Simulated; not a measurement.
# Sm2F: one candidate of a structure search

Aim: relax a trial structure of Sm2F and see where it ends.

Method: DFT PBE, scalar-relativistic, plane waves, PAW; 4f electrons in the core of a trivalent norm-conserving potential.

### 1 The structure to begin with

The structure is hexagonal, space group P6/mmm (No. 191). The conventional cell has a = 4.750 Å, b = 4.750 Å, c = 3.358 Å, α = 90.00°, β = 90.00°, γ = 120.00°. Sm (site symmetry -6m2) has 5 Sm at 2.74 to 3.36 Å and 6 F at 3.22 Å in its first shell of neighbours. F (site symmetry 6/mmm) has 12 Sm at 3.22 Å in its first shell of neighbours.

Coordinates:

```
Sm F
1.0
     4.74979    0.00000    0.00000
    -2.37490    4.11344    0.00000
     0.00000    0.00000    3.35845
Sm F
2 1
Direct
  0.33333 0.66667 0.50000
  0.66667 0.33333 0.50000
  0.00000 0.00000 0.00000
```

A structure generator made this guess: species swapped into a database cell of DyCd2 (P6/mmm, No. 191), with F on the Dy sites and Sm on the Cd sites. Lengths come from tabulated atomic sizes and are only a guess.

### 2 The guess as it stands, on a coarse mesh

input.yaml

```yaml
crystal:
  lattice:
    - [4.74979148, 0.0, 0.0]
    - [-2.37489574, 4.11344009, 0.0]
    - [0.0, 0.0, 3.35844732]
  atoms:
    - { symbol: Sm, position: [0.33333333, 0.66666667, 0.5] }
    - { symbol: Sm, position: [0.66666667, 0.33333333, 0.5] }
    - { symbol: F, position: [0.0, 0.0, 0.0] }
basis:
  ecutwfc: 690
kpoints:
  mp_grid: { grid: [6, 6, 6] }
hamiltonian:
  xc: pbe
  pseudopotentials:
    kind: paw
    paw: { Sm: "pseudopotentials/pbe/nc/lanthanide_3plus/Sm.nc.paw" }
scf:
  occupations: { method: gaussian, width: 0.1 }
  lower_state_search: "off"
output:
  forces: true
  stress: true
  eigenvalues: true
```

Launch:

```console
> dft run input.yaml --threads 1 --pin off --max-ram 2560MiB --backend cpu --events-out ev --progress --plain --runs-dir out
```

The log of the run, shortened:

```text
[...]
SCF converged after 11 iterations
Free energy (F): -2985.590969 eV
[...]
E sigma→0 (E₀):  -2985.582802 eV
Entropy (-TS):   -0.016335 eV (-5.445 meV/atom)
Fermi energy:    11.870641 eV
[...]
--- Forces (eV/Å), atoms counted from 1 ---
  atom   1  Sm     0.00000000    -0.00000000    -0.00000000
  atom   2  Sm    -0.00000000     0.00000000     0.00000000
  atom   3  F      0.00000000    -0.00000000     0.00000000
[...]
--- Stress (GPa, compression-positive) ---
       10.869971      -0.000000      -0.000000
       -0.000000      10.869971      -0.000000
       -0.000000      -0.000000      -6.186159
  P = ⅓ Tr σ = 5.1846 GPa (51.846 kbar)
--- Band table (eV; the first three rows and the last of 28) ---
  k-point 0: bands = ["-29.9859", "-29.0518", "-11.2938", "-10.5094", "-10.5094", "-8.7625", "-7.9636", "-7.9496", "-7.9496", "6.8100", "6.8100", "7.5150", "9.0366", "10.7228", "13.1204", "14.0399", "14.0399", "14.0620", "14.0620"]
[...]
```

Run time: 15 s. Hardware: 1 thread of AMD EPYC (Zen 3), shared host; peak memory 0.37 GiB.

From the probe: pressure 5.2 GPa, largest force 0.00 eV/Å, gap on this mesh none (metal). A cheap, loose relaxation comes first.

### 3 A loose first relaxation

input.yaml, as its differences from that of step 2:

```diff
@@ -25 +25,6 @@
   eigenvalues: true
+relax:
+  adjacent_minimum: "off"
+  f_tol: 0.04
+  max_steps: 70
+  cell: { stress_tol: 0.4 }
```

Launch:

```console
> dft run input.yaml --threads 1 --pin off --max-ram 2560MiB --backend cpu --events-out ev --progress --plain --runs-dir out
```

The log of the run:

```text
Warning: RAYON_NUM_THREADS=1 ignored (pool sized by the plan → 1); use --threads N
Sm: read from a norm-conserving record beside PAW files; such a site has no one-centre terms, and under a hybrid no exact exchange with its core (scaled_semilocal), whatever hamiltonian.pseudopotentials.frozen_core_exchange says
Engine: dft, x86_64-unknown-linux-gnu
Pseudopotentials: kind: paw
Pseudopotential: Sm, nc, valence charge 11, recommended cutoff 680.284656 eV (normal), <dir>
Pseudopotential: F, paw, valence charge 7, recommended cutoff 420 eV (normal), F.paw
Functional definition: PBE
  parameter kappa = 0.804
  parameter beta = 0.06672455060314922
  exchange = pbe_x(kappa = kappa, mu = beta*pi^2/3)
  correlation = pbe_c(beta = beta)
Crystal: 3 atoms, lattice volume = 65.617 Å³
Basis set: ecut = 690 eV, 2745 PW (Γ), exchange–correlation on 90×90×60 points (8 copies of the dense FFT grid, shifted against one another)
Bands: 19, of which v1, the nominal top of the filled ones, is band 15 counted from 1 (14 counted from 0)
Symmetry: 24 space group operations
Space group: P6/mmm (ITA 191), of the structure as read, at distance tolerance 4.0e-5 Å
k-points: 28 of 216
Non-local potential: Sm, projectors of the file, l = 0: 2, l = 1: 2, l = 2: 2, l = 3: 1
Non-local potential: F, projectors of the file, l = 0: 2, l = 1: 2, l = 2: 1
PAW form: soft (Blöchl's): semilocal exchange-correlation on the pseudo side does not see the compensation charge
PAW one-centre angular grid: F, 110 points (default); XC on 64 Gauss nodes
Initial density: superposition of atomic densities (chi_scale 0.1, normalization cell, long waves kept (reshape's long-wave potential 0.01 eV rms))
Initial wavefunctions: pseudopotential atomic-orbital guess
Functional: x = pbe(κ = 0.804, μ = 0.2195149727645171), c = pbe(β = 0.06672455060314922)
SCF iter   1: F=—  HF=-3027.111372 eV  |F-HF|=—  |Δ(HF+E_count)|=         —  Δρ=5.73e-1  dr2=3.17e2  ethr=3.10e-3  ⟨swp⟩=6.0  Hψ=2835  notcnv=0
preconditioner: auto → none  [metal: Δε(μ)=0.049 eV  Ē_g=5.545 eV  σ=0.100 eV  W_gap=0.27  n_scr=8 (ndim 8)  ℏωp=16.5 eV  f_vac=0.000  D(μ)=2.69/eV (n_scr^D=26)  sad-step TF]
SCF iter   2: F=—  HF=-2999.442829 eV  |F-HF|=—  |Δ(HF+E_count)|=    2.77e1  Δρ=3.45e-1  dr2=4.20e1  ethr=3.10e-3  ⟨swp⟩=4.5  Hψ=2593  notcnv=0  defer=5
SCF iter   3: F=—  HF=-2988.995677 eV  |F-HF|=—  |Δ(HF+E_count)|=    1.04e1  Δρ=1.45e-1  dr2=1.18e1  ethr=3.10e-3  ⟨swp⟩=3.4  Hψ=1512  notcnv=0  defer=6
SCF iter   4: F=—  HF=-2986.198419 eV  |F-HF|=—  |Δ(HF+E_count)|=    2.80e0  Δρ=4.00e-2  dr2=2.01e0  ethr=3.10e-3  ⟨swp⟩=3.6  Hψ=1318  notcnv=0  defer=6
SCF iter   5: F=—  HF=-2985.676317 eV  |F-HF|=—  |Δ(HF+E_count)|=   5.22e-1  Δρ=1.75e-2  dr2=3.51e-1  ethr=3.10e-3  ⟨swp⟩=3.1  Hψ=872  notcnv=0  defer=5
SCF iter   6: F=—  HF=-2985.592102 eV  |F-HF|=—  |Δ(HF+E_count)|=   8.42e-2  Δρ=3.97e-3  dr2=7.16e-3  ethr=1.21e-3  ⟨swp⟩=2.8  Hψ=1065  notcnv=0  defer=6
SCF iter   7: F=—  HF=-2985.591108 eV  |F-HF|=—  |Δ(HF+E_count)|=   9.94e-4  Δρ=8.74e-4  dr2=7.93e-4  ethr=2.47e-5  ⟨swp⟩=2.0  Hψ=836  notcnv=0  defer=6
SCF iter   8: F=—  HF=-2985.591048 eV  |F-HF|=—  |Δ(HF+E_count)|=   6.05e-5  Δρ=6.37e-4  dr2=4.23e-4  ethr=2.73e-6  ⟨swp⟩=1.6  Hψ=625  notcnv=0  defer=6
SCF iter   9: F=—  HF=-2985.590968 eV  |F-HF|=—  |Δ(HF+E_count)|=   7.91e-5  Δρ=2.31e-4  dr2=7.28e-5  ethr=1.46e-6  ⟨swp⟩=1.8  Hψ=600  notcnv=0  defer=6
SCF iter  10: F=—  HF=-2985.590970 eV  |F-HF|=—  |Δ(HF+E_count)|=   1.77e-6  Δρ=7.74e-5  dr2=3.95e-6  ethr=2.51e-7  ⟨swp⟩=2.0  Hψ=765  notcnv=0  defer=6
SCF iter  11: F=-2985.590969 eV  HF=-2985.590969 eV  |F-HF|=2.43e-9  |Δ(HF+E_count)|=   7.87e-7  Δρ=3.55e-6  dr2=7.55e-9  ethr=3.45e-10  ⟨swp⟩=7.1  Hψ=3492  notcnv=0
SCF 1 converged in 11 iterations: F = -2985.590969 eV  dr2 = 7.55e-9
relax step   1: F+E_penalty+E_count = -2985.59096947 eV  Δ(F+E_penalty+E_count) = +0.000e0 eV  max|allowed force component| = 2.159e-17 eV/Å  Δτ_max = 0.0000 Å  P = +5.185 GPa  Ω = 65.617 Å³  (11 SCF iters, dr2 threshold 1.00e-7 eV, accepted)
Crystal: 3 atoms, lattice volume = 69.338 Å³
Basis set: ecut = 690 eV, 2857 PW (Γ), exchange–correlation on 90×90×60 points (8 copies of the dense FFT grid, shifted against one another)
Initial density: handed on by an earlier stage of this run
Initial wavefunctions: those handed on with the density
iter 1 solved again at ethr=1.80e-3 eV; its pass at ethr=3.10e-3 eV (dr2=5.21e-1 eV) is discarded
SCF iter   1: F=—  HF=-2986.090706 eV  |F-HF|=—  |Δ(HF+E_count)|=         —  Δρ=2.26e-2  dr2=5.26e-1  ethr=1.80e-3  ⟨swp⟩=1.4  Hψ=3928  notcnv=0
preconditioner: auto → none  [metal: Δε(μ)=0.014 eV  Ē_g=4.598 eV  σ=0.100 eV  W_gap=0.08  n_scr=8 (ndim 8)  ℏωp=14.8 eV  f_vac=0.000  D(μ)=5.42/eV (n_scr^D=56)]
SCF iter   2: F=—  HF=-2985.960695 eV  |F-HF|=—  |Δ(HF+E_count)|=   1.30e-1  Δρ=4.97e-3  dr2=1.31e-2  ethr=1.80e-3  ⟨swp⟩=2.4  Hψ=896  notcnv=0
SCF iter   3: F=—  HF=-2985.955656 eV  |F-HF|=—  |Δ(HF+E_count)|=   5.04e-3  Δρ=1.86e-3  dr2=1.90e-3  ethr=4.53e-5  ⟨swp⟩=2.1  Hψ=1007  notcnv=0
SCF iter   4: F=—  HF=-2985.955147 eV  |F-HF|=—  |Δ(HF+E_count)|=   5.10e-4  Δρ=3.35e-4  dr2=3.88e-5  ethr=6.55e-6  ⟨swp⟩=2.7  Hψ=928  notcnv=0
SCF iter   5: F=—  HF=-2985.955157 eV  |F-HF|=—  |Δ(HF+E_count)|=   9.86e-6  Δρ=7.46e-5  dr2=1.51e-6  ethr=1.34e-7  ⟨swp⟩=2.1  Hψ=840  notcnv=0
SCF iter   6: F=-2985.955158 eV  HF=-2985.955158 eV  |F-HF|=3.47e-8  |Δ(HF+E_count)|=   1.02e-6  Δρ=1.07e-5  dr2=7.24e-8  ethr=1.03e-9  ⟨swp⟩=8.0  Hψ=2985  notcnv=0
SCF 2 converged in 6 iterations: F = -2985.955158 eV  dr2 = 7.24e-8
relax step   2: F+E_penalty+E_count = -2985.95515755 eV  Δ(F+E_penalty+E_count) = -3.642e-1 eV  max|allowed force component| = 2.776e-17 eV/Å  Δτ_max = 0.0000 Å  P = +2.619 GPa  Ω = 69.338 Å³  energy of the carried Pulay correction = -1.293e-4 eV  (6 SCF iters, dr2 threshold 3.00e-7 eV, accepted)
Crystal: 3 atoms, lattice volume = 73.222 Å³
Basis set: ecut = 690 eV, 2965 PW (Γ), exchange–correlation on 90×90×60 points (8 copies of the dense FFT grid, shifted against one another)
iter 1 solved again at ethr=1.42e-3 eV; its pass at ethr=3.10e-3 eV (dr2=4.12e-1 eV) is discarded
SCF iter   1: F=—  HF=-2986.196466 eV  |F-HF|=—  |Δ(HF+E_count)|=         —  Δρ=2.01e-2  dr2=4.15e-1  ethr=1.42e-3  ⟨swp⟩=1.1  Hψ=3835  notcnv=0
preconditioner: auto → none  [metal: Δε(μ)=0.008 eV  Ē_g=4.279 eV  σ=0.100 eV  W_gap=0.05  n_scr=8 (ndim 8)  ℏωp=14.4 eV  f_vac=0.000  D(μ)=4.77/eV (n_scr^D=44)]
SCF iter   2: F=—  HF=-2986.094745 eV  |F-HF|=—  |Δ(HF+E_count)|=   1.02e-1  Δρ=4.37e-3  dr2=1.18e-2  ethr=1.42e-3  ⟨swp⟩=2.2  Hψ=879  notcnv=0
SCF iter   3: F=—  HF=-2986.090071 eV  |F-HF|=—  |Δ(HF+E_count)|=   4.67e-3  Δρ=1.54e-3  dr2=1.27e-3  ethr=4.06e-5  ⟨swp⟩=2.1  Hψ=998  notcnv=0
SCF iter   4: F=—  HF=-2986.089813 eV  |F-HF|=—  |Δ(HF+E_count)|=   2.58e-4  Δρ=2.59e-4  dr2=2.40e-5  ethr=4.39e-6  ⟨swp⟩=2.5  Hψ=918  notcnv=0
SCF iter   5: F=—  HF=-2986.089813 eV  |F-HF|=—  |Δ(HF+E_count)|=   4.82e-7  Δρ=8.25e-5  dr2=3.18e-6  ethr=8.28e-8  ⟨swp⟩=2.4  Hψ=933  notcnv=0
SCF iter   6: F=-2986.089814 eV  HF=-2986.089814 eV  |F-HF|=2.89e-9  |Δ(HF+E_count)|=   1.45e-6  Δρ=1.42e-5  dr2=1.29e-7  ethr=1.03e-9  ⟨swp⟩=5.9  Hψ=2972  notcnv=0
SCF 3 converged in 6 iterations: F = -2986.089814 eV  dr2 = 1.29e-7
relax step   3: F+E_penalty+E_count = -2986.08981426 eV  Δ(F+E_penalty+E_count) = -1.347e-1 eV  max|allowed force component| = 1.889e-17 eV/Å  Δτ_max = 0.0000 Å  P = +1.699 GPa  Ω = 73.222 Å³  energy of the carried Pulay correction = -2.531e-4 eV  (6 SCF iters, dr2 threshold 3.00e-7 eV, accepted)
[... 11 lines left out ...]
relax step   4: F+E_penalty+E_count = -2986.18112634 eV  Δ(F+E_penalty+E_count) = -9.131e-2 eV  max|allowed force component| = 5.089e-17 eV/Å  Δτ_max = 0.0000 Å  P = +0.615 GPa  Ω = 78.217 Å³  energy of the carried Pulay correction = -4.029e-4 eV  (6 SCF iters, dr2 threshold 3.00e-7 eV, accepted)
[... 12 lines left out ...]
relax step   5: F+E_penalty+E_count = -2986.18727749 eV  Δ(F+E_penalty+E_count) = -6.151e-3 eV  max|allowed force component| = 3.855e-17 eV/Å  Δτ_max = 0.0000 Å  P = -0.285 GPa  Ω = 80.969 Å³  energy of the carried Pulay correction = -4.805e-4 eV  (7 SCF iters, dr2 threshold 3.00e-7 eV, accepted)
[... 10 lines left out ...]
relax step   6: F+E_penalty+E_count = -2986.18896518 eV  Δ(F+E_penalty+E_count) = -1.688e-3 eV  max|allowed force component| = 4.009e-17 eV/Å  Δτ_max = 0.0000 Å  P = -0.002 GPa  Ω = 80.109 Å³  energy of the carried Pulay correction = -4.562e-4 eV  (6 SCF iters, dr2 threshold 3.00e-7 eV, accepted)
[... 11 lines left out ...]
relax step   7: F+E_penalty+E_count = -2986.21575982 eV  Δ(F+E_penalty+E_count) = -2.679e-2 eV  max|allowed force component| = 1.388e-17 eV/Å  Δτ_max = 0.0000 Å  P = +0.529 GPa  Ω = 80.109 Å³  stress off target by 8.36e-1 GPa  SCF on the basis re-selected at this cell (its energy is not comparable with the rows above)  (6 SCF iters)
[... 12 lines left out ...]
relax step   8: F+E_penalty+E_count = -2986.22047122 eV  Δ(F+E_penalty+E_count) = -4.711e-3 eV  max|allowed force component| = 5.089e-17 eV/Å  Δτ_max = 0.0000 Å  P = +0.215 GPa  Ω = 81.312 Å³  energy of the carried Pulay correction = -2.846e-5 eV  (7 SCF iters, dr2 threshold 3.00e-7 eV, accepted)
iter 1 solved again at ethr=1.14e-7 eV; its pass at ethr=3.10e-3 eV (dr2=3.30e-5 eV) is discarded
SCF iter   1: F=—  HF=-2986.220477 eV  |F-HF|=—  |Δ(HF+E_count)|=         —  Δρ=2.91e-5  dr2=4.09e-8  ethr=1.14e-7  ⟨swp⟩=5.1  Hψ=4507  notcnv=0
preconditioner: auto → Kerker (q_TF=auto, 2.298 Å⁻¹)  [metal: Δε(μ)=0.034 eV  Ē_g=3.378 eV  σ=0.100 eV  W_gap=0.19  n_scr=14 (ndim 8)  ℏωp=13.7 eV  f_vac=0.000  D(μ)=4.22/eV (n_scr^D=44)]
SCF iter   2: F=—  HF=-2986.220499 eV  |F-HF|=—  |Δ(HF+E_count)|=   2.19e-5  Δρ=1.49e-5  dr2=1.82e-8  ethr=1.41e-10  ⟨swp⟩=3.2  Hψ=1171  notcnv=0
SCF iter   3: F=—  HF=-2986.220503 eV  |F-HF|=—  |Δ(HF+E_count)|=   3.58e-6  Δρ=1.89e-6  dr2=2.57e-9  ethr=6.29e-11  ⟨swp⟩=2.0  Hψ=706  notcnv=0
iter 4 did not close the SCF: its close was put off for the readings that it lacked (scf_convergence_deferred on its scf_iter line)
SCF iter   4: F=-2986.220503 eV  HF=-2986.220503 eV  |F-HF|=1.20e-8  |Δ(HF+E_count)|=   1.59e-8  Δρ=9.52e-7  dr2=3.57e-10  ethr=8.87e-12  ⟨swp⟩=2.2  Hψ=758  notcnv=0
iter 5 did not close the SCF: its close was put off for the readings that it lacked (scf_convergence_deferred on its scf_iter line)
SCF iter   5: F=-2986.220503 eV  HF=-2986.220503 eV  |F-HF|=2.18e-11  |Δ(HF+E_count)|=   1.20e-8  Δρ=1.95e-7  dr2=4.97e-11  ethr=1.23e-12  ⟨swp⟩=2.1  Hψ=825  notcnv=0
SCF iter   6: F=-2986.220503 eV  HF=-2986.220503 eV  |F-HF|=9.09e-13  |Δ(HF+E_count)|=  4.09e-11  Δρ=6.76e-8  dr2=8.25e-12  ethr=1.00e-12  ⟨swp⟩=2.2  Hψ=1571  notcnv=0
SCF 9 converged in 6 iterations: F = -2986.220503 eV  dr2 = 8.25e-12
relax step   9: F+E_penalty+E_count = -2986.22050257 eV  Δ(F+E_penalty+E_count) = -3.135e-5 eV  max|allowed force component| = 3.392e-17 eV/Å  Δτ_max = 0.0000 Å  P = +0.215 GPa  Ω = 81.312 Å³  stress off target by 2.43e-1 GPa  SCF on the basis re-selected at this cell (its energy is not comparable with the rows above)  (6 SCF iters)
basis re-selected at this cell: Δ(F+E_penalty+E_count) = -3.135e-5 eV, ΔP = +0.001 GPa vs the last step (what re-selecting the basis moved, of the pressure what is left beyond the Pulay correction that the steps carried, after the strain that the cell walked since its last selection, with what the two solves' SCF thresholds leave and, on support functions, any second-order correction that the steps lacked; it is no measure of the basis error at this ecutwfc). This SCF's stress stands 2.43e-1 GPa from its target on what of the cell is left free (relax.cell.stress_tol is 4.00e-1 GPa) and its largest allowed force component is 3.39e-17 eV/Å (relax.f_tol is 4.00e-2 eV/Å): within both
SCF converged after 6 iterations
Free energy (F): -2986.220503 eV
Harris-Foulkes:  -2986.220503 eV  (|F-HF|=9.09e-13)
Internal energy: -2986.199400 eV  (E = F + TS)
E sigma→0 (E₀):  -2986.209951 eV
Entropy (-TS):   -0.021103 eV (-7.034 meV/atom)
Fermi energy:    8.789909 eV
--- Per-component energies (eV) ---
  E_band       = -229.343243
  E_kinetic    = 725.997983
  E_local      = -1571.595769  (includes V_loc(G=0)·N_el)
  E_nonlocal   = 139.226028
  E_hartree    = 508.543798
  E_xc         = -622.431638
  E_vxc        = -475.101483  (∫ρ·V_xc dr)
  E_paw        = -199.628778  (= ΣΔE_a)
  E_vpaw       = -64.957818  (= ΣTr[D̂ρ^β])
  E_aug_tail   = 0.000188  (compensation charges beyond the density's cutoff)
  E_ewald      = -1966.311212
  E_smearing   = -0.021103  (= −TS)
  E_closure    = -0.000000  (closes the sum)
  Σ components = -2986.220503   (vs F -2986.220503, Δ=0.00e0)
--- Forces (eV/Å), atoms counted from 1 ---
  atom   1  Sm    -0.00000000     0.00000000    -0.00000000
  atom   2  Sm     0.00000000    -0.00000000     0.00000000
  atom   3  F     -0.00000000     0.00000000     0.00000000
  max |Σ_I F_I| component: 9.25e-18 eV/Å
--- Stress (GPa, compression-positive) ---
        0.242848       0.000000       0.000000
        0.000000       0.242848      -0.000000
        0.000000      -0.000000       0.160157
  P = ⅓ Tr σ = 0.2153 GPa (2.153 kbar)
--- Band table (eV; the first three rows and the last of 28) ---
  k-point 0: bands = ["-32.8863", "-32.6790", "-12.8019", "-12.7438", "-12.7438", "-11.8232", "-11.8232", "-11.2881", "-11.0966", "5.1574", "5.1574", "5.8828", "6.3362", "7.8746", "8.4668", "9.7710", "9.7710", "10.4674", "10.4674"]
  k-point 1: bands = ["-32.8381", "-32.6326", "-12.7789", "-12.6826", "-12.6826", "-11.7837", "-11.7746", "-11.7746", "-11.5595", "5.2431", "5.2431", "5.7808", "6.9396", "8.8250", "9.4474", "9.4474", "10.0123", "10.5444", "10.5444"]
  k-point 2: bands = ["-32.7398", "-32.5381", "-12.8122", "-12.5844", "-12.5567", "-12.5567", "-12.3925", "-11.6753", "-11.6753", "5.2248", "5.4159", "5.4159", "8.0596", "8.0596", "8.3585", "10.6743", "10.6743", "10.9904", "10.9936"]
  k-point 27: bands = ["-32.5910", "-32.5910", "-12.9305", "-12.9305", "-12.6914", "-12.5950", "-12.0644", "-12.0644", "-11.5023", "5.1017", "5.4070", "5.4070", "6.9113", "8.7415", "8.7415", "9.3151", "9.9064", "9.9064", "11.3737"]
--- Relaxed structure (7 steps of the walk, 7 accepted, 2 SCFs on fresh bases) ---
  F+E_penalty+E_count = -2986.22050257 eV   max|allowed force component| = 3.392e-17 eV/Å   (the final SCF, on the basis selected at the relaxed cell)
  cell:  # Å, volume = 81.3117 Å³
    - [5.522158380724211, 3.6287935342992494e-33, -1.0678480973328523e-33]
    - [-2.7610791903621057, 4.782329441428307, 8.612810680197458e-34]
    - [-1.8241379461052717e-33, 2.6727295913630366e-34, 3.078965928575199]
  atoms:
    - { symbol: Sm, position: [0.3333333333333333, 0.6666666666666666, 0.5] }
    - { symbol: Sm, position: [0.6666666666666666, 0.3333333333333333, 0.5] }
    - { symbol: F, position: [-1.8355500097391966e-34, 3.8366733436476873e-35, 1.0752345657534586e-35] }
```

It took 2.1 min on 1 thread of AMD EPYC (Zen 3), shared host; peak memory 0.41 GiB.

The steps of the relaxation:

```csv
step,E - E(step 1) (eV/cell),largest force component (eV/Å),pressure (GPa),volume (Å³)
1,0.0000,0.0000,5.18,65.62
2,-0.3642,0.0000,2.62,69.34
3,-0.4988,0.0000,1.70,73.22
4,-0.5902,0.0000,0.61,78.22
5,-0.5963,0.0000,-0.29,80.97
6,-0.5980,0.0000,0.00,80.11
7,-0.6248,0.0000,0.53,80.11
8,-0.6295,0.0000,0.21,81.31
9,-0.6295,0.0000,0.22,81.31
```

Step 1 is the start. Steps 7, 9 each repeat the geometry before them on a plane-wave basis chosen anew, so the energy can jump there without any move.

|  | before | after | change |
| --- | --- | --- | --- |
| a (Å) | 4.750 | 5.522 | +16.3 % |
| b (Å) | 4.750 | 5.522 | +16.3 % |
| c (Å) | 3.358 | 3.079 | -8.3 % |
| volume (Å³/atom) | 21.87 | 27.10 | +23.9 % |
| shortest distance (Å) | 2.742 | 3.079 | +12.3 % |
| space group (0.01 Å) | P6/mmm | P6/mmm | same |

Forces and stress were held to the start's 24 operations: a distortion of lower symmetry was not tested.

[end of part 1 of 2]
